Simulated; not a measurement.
# Be2Si: single points about a listed cell

Aim: see how energy, forces, stress and gap of Be2Si answer to moves of single atoms, further strains and shifts, distortions that keep the symmetry, other functionals. Nothing is relaxed unless a step says so.

Method: DFT PBEsol, scalar-relativistic, plane waves, PAW.

## 1. Starting point

It takes space group Fm-3m (No. 225, cubic). The conventional cell has a = 5.280 Å, b = 5.280 Å, c = 5.280 Å, α = 90.00°, β = 90.00°, γ = 90.00°. Around Be (site symmetry -43m) lie 4 Si at 2.29 Å. Around Si (site symmetry m-3m) lie 8 Be at 2.29 Å.

As a file:

```
Be Si
1.0
     0.00000    2.64000    2.64000
     2.64000    0.00000    2.64000
     2.64000    2.64000    0.00000
Be Si
2 1
Direct
  0.75000 0.75000 0.75000
  0.25000 0.25000 0.25000
  0.00000 0.00000 0.00000
```

The structure comes from the Materials Project (structure only).

## 2. Another functional, on a distorted cell: r2SCAN

Against the listed cell: strain xx, yy, zz, yz, xz, xy = -3.5, -3.5, -3.5, +0.0, +0.0, +0.0 %.

input.yaml

```yaml
crystal:
  lattice:
    - [0.0, 2.54628, 2.54628]
    - [2.54628, 0.0, 2.54628]
    - [2.54628, 2.54628, 0.0]
  atoms:
    - { symbol: Be, position: [0.75, 0.75, 0.75] }
    - { symbol: Be, position: [0.25, 0.25, 0.25] }
    - { symbol: Si, position: [0.0, 0.0, 0.0] }
basis:
  ecutwfc: 500
kpoints:
  mp_grid: { grid: [14, 14, 14] }
hamiltonian:
  xc: r2scan
scf:
  occupations: { method: gaussian, width: 0.1 }
output:
  forces: true
  stress: true
  eigenvalues: true
  populations: true
```

Standard output, cut to the lines that bear on the results:

```text
Warning: RAYON_NUM_THREADS=1 ignored (pool sized by the plan → 1); use --threads N
[...]
Pseudopotentials: kind: paw
Pseudopotential: Be, paw, valence charge 2, recommended cutoff 500 eV (meta_gga), Be.paw
Pseudopotential: Si, paw, valence charge 4, recommended cutoff 500 eV (meta_gga), Si.paw
Functional definition: r2SCAN
[...]
Crystal: 3 atoms, lattice volume = 33.018 Å³
Basis set: ecut = 500 eV, 869 PW (Γ), exchange–correlation on 108×108×108 points (64 copies of the dense FFT grid, shifted against one another)
Bands: 8, of which v1, the nominal top of the filled ones, is band 4 counted from 1 (3 counted from 0)
Symmetry: 48 space group operations
Space group: Fm-3m (ITA 225), of the structure as read, at distance tolerance 3.2e-5 Å
k-points: 104 of 2744
[...]
SCF iter   1: F=—  HF=-824.773910 eV  |F-HF|=—  |Δ(HF+E_count)|=         —  Δρ=3.97e-3  dr2=4.41e-3  dr2_τ=6.00e-2  ethr=1.77e-3  ⟨swp⟩=5.5  Hψ=6959  notcnv=0
[...]
SCF iter   7: F=-824.837161 eV  HF=-824.837161 eV  |F-HF|=5.03e-8  |Δ(HF+E_count)|=   7.05e-7  Δρ=1.23e-5  dr2=3.14e-8  dr2_τ=7.93e-10  ethr=1.25e-9  ⟨swp⟩=3.0  Hψ=3270  notcnv=0
[...]
SCF converged after 7 iterations
Free energy (F): -824.837161 eV
[...]
E sigma→0 (E₀):  -824.835933 eV
Entropy (-TS):   -0.002457 eV (-0.819 meV/atom)
Fermi energy:    8.633562 eV
[...]
--- Forces (eV/Å), atoms counted from 1 ---
  atom   1  Be    -0.00000000     0.00000000     0.00000000
  atom   2  Be    -0.00000000     0.00000000    -0.00000000
  atom   3  Si    -0.00000000    -0.00000000    -0.00000000
[...]
--- Stress (GPa, compression-positive) ---
       13.505251       0.000000      -0.000000
        0.000000      13.505251      -0.000000
        0.000000      -0.000000      13.505251
  P = ⅓ Tr σ = 13.5053 GPa (135.053 kbar)
--- Band table (eV; the first three rows and the last of 104) ---
  k-point 0: bands = ["-4.9793", "8.8946", "8.8946", "8.8946", "9.5679", "9.5679", "9.5679", "16.5864"]
[...]
--- Löwdin populations: 3 sites ---
  site symbol       q [e]
     0     Be      0.5824
     1     Be      0.5824
     2     Si      6.1359
  spilling = 0.087415 (of n_electrons = 8.000000)
```

Run time: 2.9 s. Hardware: 1 thread of an x86-64 CPU, shared host; peak memory 0.46 GiB.

By site:

```csv
atom,Löwdin electrons
Be1,0.58
Be2,0.58
Si3,6.14
```

The Löwdin counts miss 0.70 of the 8 electrons, which the atomic orbitals do not span, so they are no charges.

## 3. Another functional, on a distorted cell: r2SCAN

Against the listed cell: strain xx, yy, zz, yz, xz, xy = +2.6, +2.6, +2.6, +0.0, +0.0, +0.0 %.

Edit input.yaml of step 2 so:

```diff
@@ -2,5 +2,5 @@
   lattice:
-    - [0.0, 2.54628, 2.54628]
-    - [2.54628, 0.0, 2.54628]
-    - [2.54628, 2.54628, 0.0]
+    - [0.0, 2.7098544, 2.7098544]
+    - [2.7098544, 0.0, 2.7098544]
+    - [2.7098544, 2.7098544, 0.0]
   atoms:
@@ -21,2 +21 @@
   eigenvalues: true
-  populations: true
```

Standard output, cut to the lines that bear on the results:

```text
Warning: RAYON_NUM_THREADS=1 ignored (pool sized by the plan → 1); use --threads N
[...]
[... 4 set-up lines as earlier in the session ...]
[...]
Crystal: 3 atoms, lattice volume = 39.799 Å³
Basis set: ecut = 500 eV, 965 PW (Γ), exchange–correlation on 120×120×120 points (64 copies of the dense FFT grid, shifted against one another)
Bands: 8, of which v1, the nominal top of the filled ones, is band 4 counted from 1 (3 counted from 0)
[... 1 set-up line as earlier in the session ...]
Space group: Fm-3m (ITA 225), of the structure as read, at distance tolerance 3.4e-5 Å
k-points: 104 of 2744
[...]
SCF iter   1: F=—  HF=-824.866791 eV  |F-HF|=—  |Δ(HF+E_count)|=         —  Δρ=3.23e-3  dr2=4.20e-3  dr2_τ=3.65e-2  ethr=1.77e-3  ⟨swp⟩=5.9  Hψ=7032  notcnv=0
[...]
SCF iter   6: F=-824.921017 eV  HF=-824.921017 eV  |F-HF|=2.46e-9  |Δ(HF+E_count)|=   3.27e-6  Δρ=4.09e-6  dr2=1.04e-8  dr2_τ=1.07e-10  ethr=1.25e-9  ⟨swp⟩=4.3  Hψ=4465  notcnv=0
[...]
SCF converged after 6 iterations
Free energy (F): -824.921017 eV
[...]
E sigma→0 (E₀):  -824.920069 eV
Entropy (-TS):   -0.001896 eV (-0.632 meV/atom)
Fermi energy:    6.685590 eV
[...]
--- Forces (eV/Å), atoms counted from 1 ---
  atom   1  Be    -0.00000000    -0.00000000     0.00000000
  atom   2  Be    -0.00000000    -0.00000000     0.00000000
  atom   3  Si    -0.00000000     0.00000000    -0.00000000
[...]
--- Stress (GPa, compression-positive) ---
       -6.747464       0.000000      -0.000000
        0.000000      -6.747464       0.000000
        0.000000      -0.000000      -6.747464
  P = ⅓ Tr σ = -6.7475 GPa (-67.475 kbar)
--- Band table (eV; the first three rows and the last of 104) ---
  k-point 0: bands = ["-5.5802", "7.2815", "7.2815", "7.2815", "7.3963", "7.3963", "7.3963", "12.6715"]
[...]
```

Wall time 2.5 s (1 thread of an x86-64 CPU, shared host); peak memory 0.5 GiB.

## 4. A change within a subgroup

What differs from the listed cell: strain xx, yy, zz, yz, xz, xy = -2.6, -3.6, -2.9, -2.0, +1.4, -1.6 %; atoms moved by 0.06 Å root mean square, at most 0.07 Å.

input.yaml

```yaml
crystal:
  lattice:
    - [-0.0056496, 2.4919752, 2.5093464]
    - [2.6094816, -0.0960168, 2.5997136]
    - [2.5286976, 2.5015584, -0.0152328]
  atoms:
    - { symbol: Be, position: [0.7720191893, 0.7461733037, 0.7483139386] }
    - { symbol: Be, position: [0.2279808107, 0.2538266963, 0.2516860614] }
    - { symbol: Si, position: [0.0, 0.0, 0.0] }
basis:
  ecutwfc: 420
kpoints:
  mp_grid: { grid: [12, 12, 12] }
hamiltonian:
  xc: pbesol
scf:
  occupations: { method: gaussian, width: 0.1 }
output:
  forces: true
  stress: true
  eigenvalues: true
```

Standard output, cut to the lines that bear on the results:

```text
Warning: RAYON_NUM_THREADS=1 ignored (pool sized by the plan → 1); use --threads N
[...]
[... 1 set-up line as earlier in the session ...]
Pseudopotential: Be, paw, valence charge 2, recommended cutoff 420 eV (normal), Be.paw
Pseudopotential: Si, paw, valence charge 4, recommended cutoff 420 eV (normal), Si.paw
Functional definition: PBEsol
[...]
Crystal: 3 atoms, lattice volume = 33.507 Å³
Basis set: ecut = 420 eV, 653 PW (Γ), exchange–correlation on 48×50×48 points (8 copies of the dense FFT grid, shifted against one another)
Bands: 8, of which v1, the nominal top of the filled ones, is band 4 counted from 1 (3 counted from 0)
Symmetry: 2 space group operations
Space group: P-1 (ITA 2), of the structure as read, at distance tolerance 3.2e-5 Å
k-points: 868 of 1728
[...]
SCF iter   1: F=—  HF=-801.348173 eV  |F-HF|=—  |Δ(HF+E_count)|=         —  Δρ=2.31e-3  dr2=2.57e-3  ethr=1.77e-3  ⟨swp⟩=5.1  Hψ=57136  notcnv=0
[...]
SCF iter   6: F=-801.348540 eV  HF=-801.348540 eV  |F-HF|=2.27e-8  |Δ(HF+E_count)|=   1.57e-7  Δρ=7.96e-6  dr2=3.51e-8  ethr=1.25e-9  ⟨swp⟩=5.1  Hψ=27116  notcnv=0
[...]
SCF converged after 6 iterations
Free energy (F): -801.348540 eV
[...]
E sigma→0 (E₀):  -801.347672 eV
Entropy (-TS):   -0.001736 eV (-0.579 meV/atom)
Fermi energy:    8.271317 eV
[...]
--- Forces (eV/Å), atoms counted from 1 ---
  atom   1  Be    -0.18038594    -0.20767223    -0.48189960
  atom   2  Be     0.18038594     0.20767223     0.48189960
  atom   3  Si     0.00000000     0.00000000     0.00000000
[...]
--- Stress (GPa, compression-positive) ---
        9.863076       7.452371      -0.505888
        7.452371      10.893893       5.236417
       -0.505888       5.236417      10.133330
  P = ⅓ Tr σ = 10.2968 GPa (102.968 kbar)
--- Band table (eV; the first three rows and the last of 868) ---
  k-point 0: bands = ["-4.3721", "8.0733", "8.7571", "8.8179", "8.8990", "9.1558", "9.7196", "15.2837"]
[...]
```

Wall time 7.1 s (1 thread of an x86-64 CPU, shared host); peak memory 0.59 GiB.

Sizes of the forces (eV/Å): Be1 0.55, Be2 0.55, Si3 0.00.

## 5. One atom moved

The change: atom 3 (Si) moved by 0.38 Å.

input.yaml

```yaml
crystal:
  lattice:
    - [0.0, 2.64, 2.64]
    - [2.64, 0.0, 2.64]
    - [2.64, 2.64, 0.0]
  atoms:
    - { symbol: Be, position: [0.75, 0.75, 0.75] }
    - { symbol: Be, position: [0.25, 0.25, 0.25] }
    - { symbol: Si, position: [0.0710227273, -0.0710227273, 0.0710227273] }
basis:
  ecutwfc: 420
kpoints:
  mp_grid: { grid: [12, 12, 12] }
hamiltonian:
  xc: pbesol
scf:
  occupations: { method: gaussian, width: 0.1 }
output:
  forces: true
  stress: true
  eigenvalues: true
```

Standard output, cut to the lines that bear on the results:

```text
Warning: RAYON_NUM_THREADS=1 ignored (pool sized by the plan → 1); use --threads N
[...]
[... 4 set-up lines as earlier in the session ...]
[...]
Crystal: 3 atoms, lattice volume = 36.799 Å³
Basis set: ecut = 420 eV, 725 PW (Γ), exchange–correlation on 50×50×50 points (8 copies of the dense FFT grid, shifted against one another)
Bands: 8, of which v1, the nominal top of the filled ones, is band 4 counted from 1 (3 counted from 0)
Symmetry: 8 space group operations
Space group: I4mm (ITA 107), of the structure as read, at distance tolerance 3.3e-5 Å
k-points: 163 of 1728 (time reversal used)
[...]
SCF iter   1: F=—  HF=-800.932652 eV  |F-HF|=—  |Δ(HF+E_count)|=         —  Δρ=2.08e-3  dr2=2.03e-3  ethr=1.77e-3  ⟨swp⟩=5.3  Hψ=10747  notcnv=0
[...]
SCF iter   6: F=-800.932630 eV  HF=-800.932630 eV  |F-HF|=4.20e-8  |Δ(HF+E_count)|=   1.35e-7  Δρ=1.02e-5  dr2=6.14e-8  ethr=1.25e-9  ⟨swp⟩=4.8  Hψ=5452  notcnv=0
[...]
SCF converged after 6 iterations
Free energy (F): -800.932630 eV
[...]
E sigma→0 (E₀):  -800.931660 eV
Entropy (-TS):   -0.001939 eV (-0.646 meV/atom)
Fermi energy:    7.227384 eV
[...]
--- Forces (eV/Å), atoms counted from 1 ---
  atom   1  Be    -0.00000000     1.51506127    -0.00000000
  atom   2  Be     0.00000000     1.51506127     0.00000000
  atom   3  Si     0.00000000    -3.03002806    -0.00000000
[...]
--- Stress (GPa, compression-positive) ---
        7.070581       0.000000       0.000000
        0.000000       2.373127       0.000000
        0.000000       0.000000       7.070581
  P = ⅓ Tr σ = 5.5048 GPa (55.048 kbar)
--- Band table (eV; the first three rows and the last of 163) ---
  k-point 0: bands = ["-4.7199", "6.4061", "6.4061", "7.8850", "8.5026", "9.5850", "9.5850", "12.8092"]
[...]
```

Run time: 2.4 s. Hardware: 1 thread of an x86-64 CPU, shared host; peak memory 0.41 GiB.

## 6. A distortion that keeps the symmetry

Against the listed cell: strain xx, yy, zz, yz, xz, xy = -0.8, -0.8, -0.8, +0.0, +0.0, +0.0 %.

input.yaml

```yaml
crystal:
  lattice:
    - [0.0, 2.618484, 2.618484]
    - [2.618484, 0.0, 2.618484]
    - [2.618484, 2.618484, 0.0]
  atoms:
    - { symbol: Be, position: [0.75, 0.75, 0.75] }
    - { symbol: Be, position: [0.25, 0.25, 0.25] }
    - { symbol: Si, position: [0.0, 0.0, 0.0] }
basis:
  ecutwfc: 420
kpoints:
  mp_grid: { grid: [14, 14, 14] }
hamiltonian:
  xc: pbesol
scf:
  occupations: { method: gaussian, width: 0.1 }
output:
  forces: true
  stress: true
  eigenvalues: true
```

Standard output, cut to the lines that bear on the results:

```text
Warning: RAYON_NUM_THREADS=1 ignored (pool sized by the plan → 1); use --threads N
[...]
[... 4 set-up lines as earlier in the session ...]
[...]
Crystal: 3 atoms, lattice volume = 35.907 Å³
Basis set: ecut = 420 eV, 725 PW (Γ), exchange–correlation on 50×50×50 points (8 copies of the dense FFT grid, shifted against one another)
Bands: 8, of which v1, the nominal top of the filled ones, is band 4 counted from 1 (3 counted from 0)
[... 1 set-up line as earlier in the session ...]
Space group: Fm-3m (ITA 225), of the structure as read, at distance tolerance 3.3e-5 Å
k-points: 104 of 2744
[...]
SCF iter   1: F=—  HF=-801.504367 eV  |F-HF|=—  |Δ(HF+E_count)|=         —  Δρ=2.03e-3  dr2=2.33e-3  ethr=1.77e-3  ⟨swp⟩=5.3  Hψ=6822  notcnv=0
[...]
SCF iter   6: F=-801.504813 eV  HF=-801.504813 eV  |F-HF|=1.92e-8  |Δ(HF+E_count)|=   2.89e-7  Δρ=6.68e-6  dr2=2.82e-8  ethr=1.25e-9  ⟨swp⟩=3.0  Hψ=3267  notcnv=0
[...]
SCF converged after 6 iterations
Free energy (F): -801.504813 eV
[...]
E sigma→0 (E₀):  -801.503472 eV
Entropy (-TS):   -0.002682 eV (-0.894 meV/atom)
Fermi energy:    7.622594 eV
[...]
--- Forces (eV/Å), atoms counted from 1 ---
  atom   1  Be     0.00000000     0.00000000    -0.00000000
  atom   2  Be     0.00000000     0.00000000    -0.00000000
  atom   3  Si    -0.00000000     0.00000000    -0.00000000
[...]
--- Stress (GPa, compression-positive) ---
        1.384147      -0.000000       0.000000
       -0.000000       1.384147       0.000000
       -0.000000      -0.000000       1.384147
  P = ⅓ Tr σ = 1.3841 GPa (13.841 kbar)
--- Band table (eV; the first three rows and the last of 104) ---
  k-point 0: bands = ["-4.6205", "7.9619", "7.9619", "7.9619", "8.4372", "8.4372", "8.4372", "13.8060"]
[...]
```

Run time: 1.1 s. Hardware: 1 thread of an x86-64 CPU, shared host; peak memory 0.37 GiB.

## 7. A distortion of lower symmetry

The change: strain xx, yy, zz, yz, xz, xy = +4.7, +4.1, +4.1, -1.1, -4.0, -4.0 %; atoms moved by 0.03 Å root mean square, at most 0.03 Å.

input.yaml

```yaml
crystal:
  lattice:
    - [-0.2112, 2.7166128, 2.7166128]
    - [2.6591928, -0.1359072, 2.64132]
    - [2.6591928, 2.64132, -0.1359072]
  atoms:
    - { symbol: Be, position: [0.7533290198, 0.7488816506, 0.7411675979] }
    - { symbol: Be, position: [0.2466709802, 0.2588324021, 0.2511183494] }
    - { symbol: Si, position: [0.0, -0.0077140527, 0.0077140527] }
basis:
  ecutwfc: 420
kpoints:
  mp_grid: { grid: [12, 12, 12] }
hamiltonian:
  xc: pbesol
scf:
  occupations: { method: gaussian, width: 0.1 }
output:
  forces: true
  stress: true
  eigenvalues: true
  populations: true
```

Standard output, cut to the lines that bear on the results:

```text
Warning: RAYON_NUM_THREADS=1 ignored (pool sized by the plan → 1); use --threads N
[...]
[... 4 set-up lines as earlier in the session ...]
[...]
Crystal: 3 atoms, lattice volume = 41.595 Å³
Basis set: ecut = 420 eV, 821 PW (Γ), exchange–correlation on 54×54×54 points (8 copies of the dense FFT grid, shifted against one another)
Bands: 8, of which v1, the nominal top of the filled ones, is band 4 counted from 1 (3 counted from 0)
[... 1 set-up line as earlier in the session ...]
Space group: C2 (ITA 5), of the structure as read, at distance tolerance 3.5e-5 Å
k-points: 476 of 1728 (time reversal used)
[...]
SCF iter   1: F=—  HF=-801.189846 eV  |F-HF|=—  |Δ(HF+E_count)|=         —  Δρ=2.93e-3  dr2=5.83e-3  ethr=1.77e-3  ⟨swp⟩=5.4  Hψ=31565  notcnv=0
[...]
SCF converged after 6 iterations
Free energy (F): -801.189185 eV
[...]
E sigma→0 (E₀):  -801.188106 eV
Entropy (-TS):   -0.002158 eV (-0.719 meV/atom)
Fermi energy:    5.985896 eV
[...]
--- Forces (eV/Å), atoms counted from 1 ---
  atom   1  Be    -0.04356833    -0.04812711    -0.20631230
  atom   2  Be     0.04356833     0.20631230     0.04812711
  atom   3  Si     0.00000000    -0.15818099     0.15818099
[...]
--- Stress (GPa, compression-positive) ---
       -9.282870       5.934245       5.934245
        5.934245      -9.969672       2.338558
        5.934245       2.338558      -9.969672
  P = ⅓ Tr σ = -9.7407 GPa (-97.407 kbar)
--- Band table (eV; the first three rows and the last of 476) ---
  k-point 0: bands = ["-5.1094", "6.2102", "6.4845", "6.7073", "6.7237", "6.9892", "7.2605", "11.2780"]
[...]
--- Löwdin populations: 3 sites ---
  site symbol       q [e]
     0     Be      0.6389
     1     Be      0.6389
     2     Si      6.0240
  spilling = 0.087277 (of n_electrons = 8.000000)
```

It took 10 s on 1 thread of an x86-64 CPU, shared host; peak memory 0.57 GiB.

By site:

```csv
atom,Löwdin electrons
Be1,0.64
Be2,0.64
Si3,6.02
```

The Löwdin counts miss 0.70 of the 8 electrons, which the atomic orbitals do not span, so they are no charges.

## 8. A change within a subgroup

The change: strain xx, yy, zz, yz, xz, xy = +0.4, +1.9, +0.4, +0.0, +0.0, +0.0 %; atoms moved by 0.15 Å root mean square, at most 0.21 Å.

input.yaml

```yaml
crystal:
  lattice:
    - [0.0, 2.69016, 2.65056]
    - [2.65056, 0.0, 2.65056]
    - [2.65056, 2.69016, 0.0]
  atoms:
    - { symbol: Be, position: [0.7299117392, 0.7700882608, 0.7299117392] }
    - { symbol: Be, position: [0.2299117392, 0.2700882608, 0.2299117392] }
    - { symbol: Si, position: [0.0401765217, -0.0401765217, 0.0401765217] }
basis:
  ecutwfc: 420
kpoints:
  mp_grid: { grid: [12, 12, 12] }
hamiltonian:
  xc: pbesol
scf:
  occupations: { method: gaussian, width: 0.1 }
output:
  forces: true
  stress: true
  eigenvalues: true
```

Standard output, cut to the lines that bear on the results:

```text
Warning: RAYON_NUM_THREADS=1 ignored (pool sized by the plan → 1); use --threads N
[...]
[... 4 set-up lines as earlier in the session ...]
[...]
Crystal: 3 atoms, lattice volume = 37.799 Å³
Basis set: ecut = 420 eV, 733 PW (Γ), exchange–correlation on 54×54×54 points (8 copies of the dense FFT grid, shifted against one another)
Bands: 8, of which v1, the nominal top of the filled ones, is band 4 counted from 1 (3 counted from 0)
[... 1 set-up line as earlier in the session ...]
Space group: I4mm (ITA 107), of the structure as read, at distance tolerance 3.4e-5 Å
k-points: 163 of 1728 (time reversal used)
[...]
SCF iter   1: F=—  HF=-801.100493 eV  |F-HF|=—  |Δ(HF+E_count)|=         —  Δρ=1.97e-3  dr2=2.05e-3  ethr=1.77e-3  ⟨swp⟩=5.4  Hψ=10747  notcnv=0
[...]
SCF iter   6: F=-801.100530 eV  HF=-801.100530 eV  |F-HF|=5.74e-8  |Δ(HF+E_count)|=   1.75e-7  Δρ=1.15e-5  dr2=8.39e-8  ethr=1.25e-9  ⟨swp⟩=5.1  Hψ=5839  notcnv=0
[...]
SCF converged after 6 iterations
Free energy (F): -801.100530 eV
[...]
E sigma→0 (E₀):  -801.099608 eV
Entropy (-TS):   -0.001844 eV (-0.615 meV/atom)
Fermi energy:    6.953217 eV
[...]
--- Forces (eV/Å), atoms counted from 1 ---
  atom   1  Be    -0.00000000     1.21359711    -0.00000000
  atom   2  Be    -0.00000000     1.21359711     0.00000000
  atom   3  Si     0.00000000    -2.42708966     0.00000000
[...]
--- Stress (GPa, compression-positive) ---
        2.340216       0.000000       0.000000
        0.000000      -1.092111       0.000000
        0.000000       0.000000       2.340216
  P = ⅓ Tr σ = 1.1961 GPa (11.961 kbar)
--- Band table (eV; the first three rows and the last of 163) ---
  k-point 0: bands = ["-4.8077", "6.3584", "6.3584", "7.6754", "8.0376", "9.0964", "9.0964", "12.3974"]
[...]
```

It took 2.5 s on 1 thread of an x86-64 CPU, shared host; peak memory 0.42 GiB.

## 9. Summary of results

| step | case | energy (meV/atom) | pressure (GPa) | largest force (eV/Å) | gap on the mesh (eV) |
| --- | --- | --- | --- | --- | --- |
| 2 | another functional, on a distorted cell: r2SCAN | n/a | 13.5 | 0.00 | 0.00 |
| 3 | another functional, on a distorted cell: r2SCAN | n/a | -6.7 | 0.00 | 0.00 |
| 4 | a change within a subgroup | +0.0 | 10.3 | 0.55 | 0.00 |
| 5 | one atom moved | +138.7 | 5.5 | 3.03 | 0.00 |
| 6 | a distortion that keeps the symmetry | -51.9* | 1.4 | 0.00 | 0.00 |
| 7 | a distortion of lower symmetry | +53.2 | -9.7 | 0.22 | 0.00 |
| 8 | a change within a subgroup | +82.7 | 1.2 | 2.43 | 0.00 |

Energies are counted from step 4, with the smearing taken to zero; a star marks another k mesh, which can shift energies by itself, so starred rows don't rank against the others. Other atoms or functionals have another zero of energy (n/a). A gap of 0.00 means none on the mesh at this level.

**Reading.** Among the distorted cells of the listed formula and level the largest force, 3.03 eV/Å, acts on Si3 in step 5. The distorted cells of the listed formula and level show no gap on the mesh.
